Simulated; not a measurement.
This script for a dry run that shows the plan of TlPt, space group P6/mmm with the Python package of the program (0.2.0) holds a mistake.

The script reads `tlpt.xyz`:
```text
6
Lattice="6.75800014 0.0 0.0 -3.37900007 5.8525998 0.0 0.0 0.0 3.851708" Properties=species:S:1:pos:R:3 pbc="T T T"
Tl   -1.68950003    2.92629990    0.00000000
Tl    3.37900007    0.00000000    0.00000000
Tl    1.68950003    2.92629990    0.00000000
Pt    0.00000000    0.00000000    0.00000000
Pt    3.37900010    1.95086658    1.92585400
Pt   -0.00000003    3.90173322    1.92585400
```

`plan_tlpt.py`
```python
# -*- coding: utf-8 -*-
"""What the engine would do for TlPt, without solving."""

import logging
import sys

import dft

logging.basicConfig(stream=sys.stdout, format="%(levelname)s %(message)s")
log = logging.getLogger("tlpt")
log.setLevel(logging.INFO)

VDW = "d4"
CUTOFF = 510
MESH = (4, 4, 6)
FILLING = "smearing"


def main():
    crystal = dft.Crystal.from_extxyz("tlpt.xyz")

    model = (
        crystal.calculation()
        .functional(dft.Functional.PBE, dispersion=VDW)
        .basis(CUTOFF)
        .kpoints(*MESH, center="gamma")
        .occupations(FILLING)
    )
    session = model.session()
    print("features:", ", ".join(session.active_features))
    print("SCF threshold (eV):", session.dr2_threshold)
    planned = session.plan(dry_run=True)
    told = planned.describe()
    for name in ("ecut_ev", "ecutrho_ev", "n_bands", "nominal_top_band", "n_pw_range", "fft_dense", "fft_smooth", "n_sym_ops", "cell_volume_ang3"):
        log.info(f"{name:18s} {told[name]}")
    for notice in planned.prep()["deck_notices"]:
        print("resolved:", notice["kind"])


if __name__ == "__main__":
    main()
```

```console
$ python plan_tlpt.py
Traceback (most recent call last):
  File "plan_tlpt.py", line 41, in <module>
    main()
    ~~~~^^
  File "plan_tlpt.py", line 27, in main
    .occupations(FILLING)
     ~~~~~~~~~~~^^^^^^^^^
  ...
dft.errors.InputError: .occupations('smearing'): not one of fermi_dirac, gaussian, methfessel_paxton, cold, fixed, tetrahedron, tetrahedron_uncorrected, explicit  [scf.occupations.method]
$ echo $?
1
```
(Library frames cut from the traceback.)

Why does it end like this?

The fault: the smearing's name isn't one that the program knows. The correction:

```diff
--- before
+++ after
@@ -15,3 +15,4 @@
 MESH = (4, 4, 6)
-FILLING = "smearing"
+FILLING = "Methfessel-Paxton"
+SMEARING_WIDTH = 0.1
 
@@ -26,3 +27,3 @@
         .kpoints(*MESH, center="gamma")
-        .occupations(FILLING)
+        .occupations(FILLING, width=SMEARING_WIDTH)
     )
```

The mended script runs so:

Output of `python plan_tlpt.py`:
```text
features: AnyPaw, Paw, PbeFamilyXc, PairwiseDispersion, FractionalOccupations, MethfesselPaxtonSmearing
SCF threshold (eV): 1e-07
INFO ecut_ev            510.0
INFO ecutrho_ev         2040.0
INFO n_bands            53
INFO nominal_top_band   47
INFO n_pw_range         [3950, 4016]
INFO fft_dense          [50, 50, 30]
INFO fft_smooth         [50, 50, 30]
INFO n_sym_ops          24
INFO cell_volume_ang3   152.34225512530864
resolved: structure_snapped_to_symmetry_deviation_below_warning_threshold
resolved: cutoff_auto_derived
resolved: n_bands_auto_derived
resolved: mixing_algorithm_auto_resolved
resolved: check_enabled
```

The structure comes from a database and needn't be a stable phase.

(A comment or docstring line of the script was reworded after the run, the code is as it ran.)
